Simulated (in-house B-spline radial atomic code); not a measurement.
**Ac³²⁺: excited configurations**

How much energy does it take to promote electrons of Ac³²⁺ to other shells? Each configuration is solved by itself and compared with the reference.

Method: Dirac-Hartree-Fock, average of configuration, Fermi nucleus, basis-set limit. Code: in-house B-spline radial atomic code version 1.

### 1 The system

- element: actinium (Z = 89)
- charge: +32
- electrons: 57
- configuration: [Kr] 4d10 4f11
- Hamiltonian: Dirac-Coulomb
- nucleus: Fermi, rms radius 5.670 fm

Outer shells as boxes (Hund's rule):

[Kr] 4d10 4f11
```
[Kr] core
4d [↑↓][↑↓][↑↓][↑↓][↑↓]
4f [↑↓][↑↓][↑↓][↑↓][↑ ][↑ ][↑ ]
```

The boxes draw the filling by Hund's rule, which heavy ions in jj coupling don't follow; these runs average over all states of the configuration.

Input settings:

```ini
Z = 89
electrons = 57.0
configuration = [Kr] 4d10 4f11
hamiltonian = dirac
method = hf
spin_polarised = False
nucleus = fermi
rms_radius = 5.669742287528599
mass_number = 227
atomic_mass = 227.027750594
speed_of_light = 137.035999084
```

This reference run was done before. Its total energy is -25260.363460 hartree, and its levels are (the highest eight at most):

```tsv
orbital	occupation	energy (eV)	<r> (bohr)
3d5/2	6	-4272.53	0.1458
4s1/2	2	-2249.24	0.3318
4p1/2	2	-2094.32	0.3299
4p3/2	4	-1888.63	0.3607
4d3/2	4	-1638.92	0.3553
4d5/2	6	-1599.40	0.3647
4f5/2	4.71429	-1281.86	0.3460
4f7/2	6.28571	-1271.54	0.3503
```

### 2 Configuration [Kr] 4d10 4f10 5d1

Changes to the settings of step 1:

```diff
@@ -2,3 +2,3 @@
 electrons = 57.0
-configuration = [Kr] 4d10 4f11
+configuration = [Kr] 4d10 4f10 5d1
 hamiltonian = dirac
```

The program writes no log. Results of the run, from its result record (rounded, main fields):

```text
{
  "status": "converged",
  "iterations": 9,
  "energy [hartree]": {"total": -25245.0943698, "kinetic": 30430.1721946, "nuclear": -62472.2293181, "coulomb": 7191.37658523, "exact_exchange": -394.41383147},
  "breit [hartree]": {"gaunt": 36.84858, "retardation": -3.879576, "frequency_dependence": -0.8477382},
  "qed [hartree]": {"self_energy": 29.33725, "uehling": -6.965477, "wichmann_kroll": 0.3565446},
  "recoil [hartree]": 0.03566677,
  "total_with_corrections [hartree]": -25190.2091235,
  "orbitals [hartree, bohr; first row names the columns]": [
    ["name", "occ", "eps", "<r>"],
    ["1s1/2", 2.0, -3990.2588, 0.014332],
    ["2s1/2", 2.0, -773.97719, 0.059417],
    ["2p1/2", 2.0, -745.95272, 0.048382],
    ["2p3/2", 4.0, -626.30135, 0.058157],
    ["3s1/2", 2.0, -224.18663, 0.15412],
    ["3p1/2", 2.0, -211.54492, 0.14518],
    ["3p3/2", 4.0, -183.78636, 0.16256],
    ["3d3/2", 4.0, -163.74905, 0.14061],
    ["3d5/2", 6.0, -158.06355, 0.14579],
    ["4s1/2", 2.0, -83.472875, 0.33083],
    ["4p1/2", 2.0, -77.774303, 0.32886],
    ["4p3/2", 4.0, -70.151294, 0.3593],
    ["4d3/2", 4.0, -60.969429, 0.35358],
    ["4d5/2", 6.0, -59.500637, 0.36278],
    ["4f5/2", 4.2857, -47.929069, 0.34309],
    ["4f7/2", 5.7143, -47.543644, 0.34727],
    ["5d3/2", 0.4, -31.777213, 0.70734],
    ["5d5/2", 0.6, -31.304257, 0.71912]
  ],
  "sum_r [bohr^k]": {"-1": 702.0455, "1": 13.67967, "2": 5.000338},
  "energy_minus_base [hartree]": 15.2690899,
  "energy_minus_base_with_corrections [hartree]": 15.2791133
}
```

Run time: 0.93 s. Hardware: 1 thread, shared host.

energy_minus_base is the energy less that of the reference run.

### 3 [Kr] 4d9 4f11 5g1

Changes to the settings of step 2:

```diff
@@ -2,3 +2,3 @@
 electrons = 57.0
-configuration = [Kr] 4d10 4f10 5d1
+configuration = [Kr] 4d9 4f11 5g1
 hamiltonian = dirac
```

Result record:

```text
{
  "status": "converged",
  "iterations": 9,
  "energy [hartree]": {"total": -25223.7868523, "kinetic": 30406.8502889, "nuclear": -62419.0919012, "coulomb": 7181.36055442, "exact_exchange": -392.90579436},
  "breit [hartree]": {"gaunt": 36.77984, "retardation": -3.86887, "frequency_dependence": -0.8475776},
  "qed [hartree]": {"self_energy": 29.33758, "uehling": -6.966044, "wichmann_kroll": 0.3565733},
  "recoil [hartree]": 0.03564659,
  "total_with_corrections [hartree]": -25168.9597102,
  "orbitals [hartree, bohr; first row names the columns]": [
    ["name", "occ", "eps", "<r>"],
    ["1s1/2", 2.0, -3990.8677, 0.014332],
    ["2s1/2", 2.0, -774.46173, 0.059407],
    ["2p1/2", 2.0, -746.47392, 0.048373],
    ["2p3/2", 4.0, -626.78403, 0.058144],
    ["3s1/2", 2.0, -224.33163, 0.15405],
    ["3p1/2", 2.0, -211.71585, 0.1451],
    ["3p3/2", 4.0, -183.92401, 0.16247],
    ["3d3/2", 4.0, -163.93353, 0.14068],
    ["3d5/2", 6.0, -158.23475, 0.14588],
    ["4s1/2", 2.0, -83.458684, 0.33079],
    ["4p1/2", 2.0, -77.740707, 0.32882],
    ["4p3/2", 4.0, -70.120519, 0.35928],
    ["4d3/2", 3.6, -61.041204, 0.35332],
    ["4d5/2", 5.4, -59.573614, 0.36248],
    ["4f5/2", 4.7143, -47.916847, 0.34312],
    ["4f7/2", 6.2857, -47.531683, 0.3473],
    ["5g7/2", 0.44444, -22.670773, 0.76204],
    ["5g9/2", 0.55556, -22.659615, 0.76302]
  ],
  "sum_r [bohr^k]": {"-1": 701.4485, "1": 13.71192, "2": 5.059259},
  "energy_minus_base [hartree]": 36.5766074,
  "energy_minus_base_with_corrections [hartree]": 36.5285267
}
```

Wall time 1.1 s (1 thread, shared host).

### 4 Configuration [Kr] 4d10 4f10 8g1

Changes to the settings of step 3:

```diff
@@ -2,3 +2,3 @@
 electrons = 57.0
-configuration = [Kr] 4d9 4f11 5g1
+configuration = [Kr] 4d10 4f10 8g1
 hamiltonian = dirac
```

Result record:

```text
{
  "status": "converged",
  "iterations": 9,
  "energy [hartree]": {"total": -25222.4399488, "kinetic": 30407.2046329, "nuclear": -62370.1109145, "coulomb": 7134.46310924, "exact_exchange": -393.996776442},
  "breit [hartree]": {"gaunt": 36.8281, "retardation": -3.875984, "frequency_dependence": -0.8478181},
  "qed [hartree]": {"self_energy": 29.33809, "uehling": -6.965736, "wichmann_kroll": 0.3565578},
  "recoil [hartree]": 0.03565169,
  "total_with_corrections [hartree]": -25167.5710866,
  "orbitals [hartree, bohr; first row names the columns]": [
    ["name", "occ", "eps", "<r>"],
    ["1s1/2", 2.0, -3991.4124, 0.014332],
    ["2s1/2", 2.0, -775.11035, 0.059415],
    ["2p1/2", 2.0, -747.09265, 0.04838],
    ["2p3/2", 4.0, -627.43405, 0.058154],
    ["3s1/2", 2.0, -225.23607, 0.15409],
    ["3p1/2", 2.0, -212.60124, 0.14515],
    ["3p3/2", 4.0, -184.82966, 0.16252],
    ["3d3/2", 4.0, -164.80764, 0.14057],
    ["3d5/2", 6.0, -159.11806, 0.14575],
    ["4s1/2", 2.0, -84.418222, 0.33061],
    ["4p1/2", 2.0, -78.71929, 0.32862],
    ["4p3/2", 4.0, -71.082606, 0.35893],
    ["4d3/2", 4.0, -61.898047, 0.35313],
    ["4d5/2", 6.0, -60.424858, 0.36228],
    ["4f5/2", 4.2857, -48.871023, 0.3423],
    ["4f7/2", 5.7143, -48.48362, 0.34645],
    ["8g7/2", 0.44444, -8.8344122, 2.4849],
    ["8g9/2", 0.55556, -8.8284712, 2.4872]
  ],
  "sum_r [bohr^k]": {"-1": 700.8981, "1": 15.43546, "2": 11.43118},
  "energy_minus_base [hartree]": 37.9235109,
  "energy_minus_base_with_corrections [hartree]": 37.9171503
}
```

Wall time 1.2 s (1 thread, shared host).

### 5 Configuration [Kr] 4d10 4f10 6p1

Changes to the settings of step 4:

```diff
@@ -2,3 +2,3 @@
 electrons = 57.0
-configuration = [Kr] 4d10 4f10 8g1
+configuration = [Kr] 4d10 4f10 6p1
 hamiltonian = dirac
```

Result record:

```text
{
  "status": "converged",
  "iterations": 9,
  "energy [hartree]": {"total": -25236.2952533, "kinetic": 30422.7733443, "nuclear": -62430.8837754, "coulomb": 7165.97957132, "exact_exchange": -394.16439347},
  "breit [hartree]": {"gaunt": 36.85088, "retardation": -3.879567, "frequency_dependence": -0.8486944},
  "qed [hartree]": {"self_energy": 29.34018, "uehling": -6.965847, "wichmann_kroll": 0.356567},
  "recoil [hartree]": 0.03566546,
  "total_with_corrections [hartree]": -25181.4060757,
  "orbitals [hartree, bohr; first row names the columns]": [
    ["name", "occ", "eps", "<r>"],
    ["1s1/2", 2.0, -3990.743, 0.014332],
    ["2s1/2", 2.0, -774.48822, 0.059416],
    ["2p1/2", 2.0, -746.46323, 0.048382],
    ["2p3/2", 4.0, -626.81264, 0.058156],
    ["3s1/2", 2.0, -224.66278, 0.1541],
    ["3p1/2", 2.0, -212.0261, 0.14516],
    ["3p3/2", 4.0, -184.2606, 0.16254],
    ["3d3/2", 4.0, -164.22755, 0.14059],
    ["3d5/2", 6.0, -158.54, 0.14577],
    ["4s1/2", 2.0, -83.894332, 0.33069],
    ["4p1/2", 2.0, -78.196156, 0.32869],
    ["4p3/2", 4.0, -70.565293, 0.35905],
    ["4d3/2", 4.0, -61.37443, 0.35332],
    ["4d5/2", 6.0, -59.903033, 0.36248],
    ["4f5/2", 4.2857, -48.343339, 0.3426],
    ["4f7/2", 5.7143, -47.956719, 0.34676],
    ["6p1/2", 0.33333, -23.472357, 1.0381],
    ["6p3/2", 0.66667, -22.295838, 1.0938]
  ],
  "sum_r [bohr^k]": {"-1": 701.581, "1": 14.03063, "2": 5.708559},
  "energy_minus_base [hartree]": 24.0682064,
  "energy_minus_base_with_corrections [hartree]": 24.0821611
}
```

Wall time 0.93 s (1 thread, shared host).

### 6 Configuration [Kr] 4d9 4f11 7s1

Changes to the settings of step 5:

```diff
@@ -2,3 +2,3 @@
 electrons = 57.0
-configuration = [Kr] 4d10 4f10 6p1
+configuration = [Kr] 4d9 4f11 7s1
 hamiltonian = dirac
```

Result record:

```text
{
  "status": "converged",
  "iterations": 9,
  "energy [hartree]": {"total": -25217.8303814, "kinetic": 30403.2931724, "nuclear": -62377.4527443, "coulomb": 7149.0663322, "exact_exchange": -392.737141675},
  "breit [hartree]": {"gaunt": 36.79005, "retardation": -3.86987, "frequency_dependence": -0.8474178},
  "qed [hartree]": {"self_energy": 29.3476, "uehling": -6.968405, "wichmann_kroll": 0.3566878},
  "recoil [hartree]": 0.03565756,
  "total_with_corrections [hartree]": -25162.9860815,
  "orbitals [hartree, bohr; first row names the columns]": [
    ["name", "occ", "eps", "<r>"],
    ["1s1/2", 2.0, -3991.3765, 0.014332],
    ["2s1/2", 2.0, -775.00182, 0.059407],
    ["2p1/2", 2.0, -747.00473, 0.048374],
    ["2p3/2", 4.0, -627.31995, 0.058145],
    ["3s1/2", 2.0, -224.90735, 0.15406],
    ["3p1/2", 2.0, -212.28416, 0.14512],
    ["3p3/2", 4.0, -184.49775, 0.16249],
    ["3d3/2", 4.0, -164.49957, 0.1407],
    ["3d5/2", 6.0, -158.80253, 0.1459],
    ["4s1/2", 2.0, -84.065544, 0.33071],
    ["4p1/2", 2.0, -78.340419, 0.32876],
    ["4p3/2", 4.0, -70.717575, 0.35917],
    ["4d3/2", 3.6, -61.633296, 0.35315],
    ["4d5/2", 5.4, -60.164703, 0.36228],
    ["4f5/2", 4.7143, -48.503038, 0.34279],
    ["4f7/2", 6.2857, -48.117625, 0.34695],
    ["7s1/2", 1.0, -16.705557, 1.4903]
  ],
  "sum_r [bohr^k]": {"-1": 700.9807, "1": 14.4337, "2": 6.880623},
  "energy_minus_base [hartree]": 42.5330783,
  "energy_minus_base_with_corrections [hartree]": 42.5021554
}
```

Run time: 1 s. Hardware: 1 thread, shared host.

Radial density 4πr²n(r) and radial functions P(r) = rR(r):

```tsv
r (bohr)	4πr²n	4d5/2	4f7/2	7s1/2
0.00154	33.70	0.0001	0.0000	0.1017
0.00236	55.85	0.0003	0.0000	0.1280
0.00362	85.62	0.0012	0.0000	0.1521
0.00556	116.8	0.0039	0.0000	0.1631
0.00853	134.8	0.0124	0.0002	0.1419
0.0131	128.4	0.0381	0.0008	0.0649
0.0201	119.0	0.1093	0.0038	-0.0748
0.0308	146.7	0.2813	0.0163	-0.2192
0.0472	169.0	0.6153	0.0641	-0.2100
0.0724	136.9	1.0368	0.2173	0.0788
0.111	157.8	1.0713	0.5981	0.3438
0.170	124.8	0.0606	1.2397	-0.0282
0.261	97.34	-1.5037	1.7682	-0.4572
0.401	77.73	-1.7445	1.5240	0.3316
0.614	11.06	-0.6848	0.6611	0.2364
0.942	0.6670	-0.0716	0.0992	-0.7140
1.45	0.9575	-0.0010	0.0027	0.9785
2.22	0.2036	0.0000	0.0000	0.4512
3.40	8.987e-05	0.0000	0.0000	0.0095
5.22	2.627e-09	0.0000	0.0000	0.0001
```

Clear maxima of the radial density (full grid of the record): 0.0085, 0.047, 0.11, 0.32, 1.8 bohr.

X-ray form factor of the spherical density:

```tsv
sinθ/λ (1/Å)	f (electrons)
0	57.000
0.1	56.507
0.2	55.172
0.3	53.299
0.4	51.118
0.6	45.987
0.8	39.993
1	34.037
1.4	24.486
1.8	18.665
2.5	13.930
4	8.143
6	4.915
```

### 7 Energies above the reference

| net move | configuration | energy above the reference (eV) | with Breit, QED, recoil (eV) | largest <r> (bohr) |
| --- | --- | --- | --- | --- |
| 4f → 5d | [Kr] 4d10 4f10 5d1 | 415.49 | 415.77 | 0.719 |
| 4f → 6p | [Kr] 4d10 4f10 6p1 | 654.93 | 655.31 | 1.09 |
| 4d → 5g | [Kr] 4d9 4f11 5g1 | 995.30 | 993.99 | 0.763 |
| 4f → 8g | [Kr] 4d10 4f10 8g1 | 1031.95 | 1031.78 | 2.49 |
| 4d → 7s | [Kr] 4d9 4f11 7s1 | 1157.38 | 1156.54 | 1.49 |

Quantum defects of the promoted electron, δ = n − ζ/√(−2ε) with ζ = 33 and ε its orbital energy in hartree:

| promotion | δ |
| --- | --- |
| 4f → 5d | 0.842 |
| 4f → 6p | 1.101 |
| 4d → 5g | 0.099 |
| 4f → 8g | 0.148 |
| 4d → 7s | 1.291 |

What this shows: At the bottom stands 4f → 5d (415.49 eV), at the top 4d → 7s (1157.38 eV). These are averages over configurations, without correlation, not spectroscopic levels.
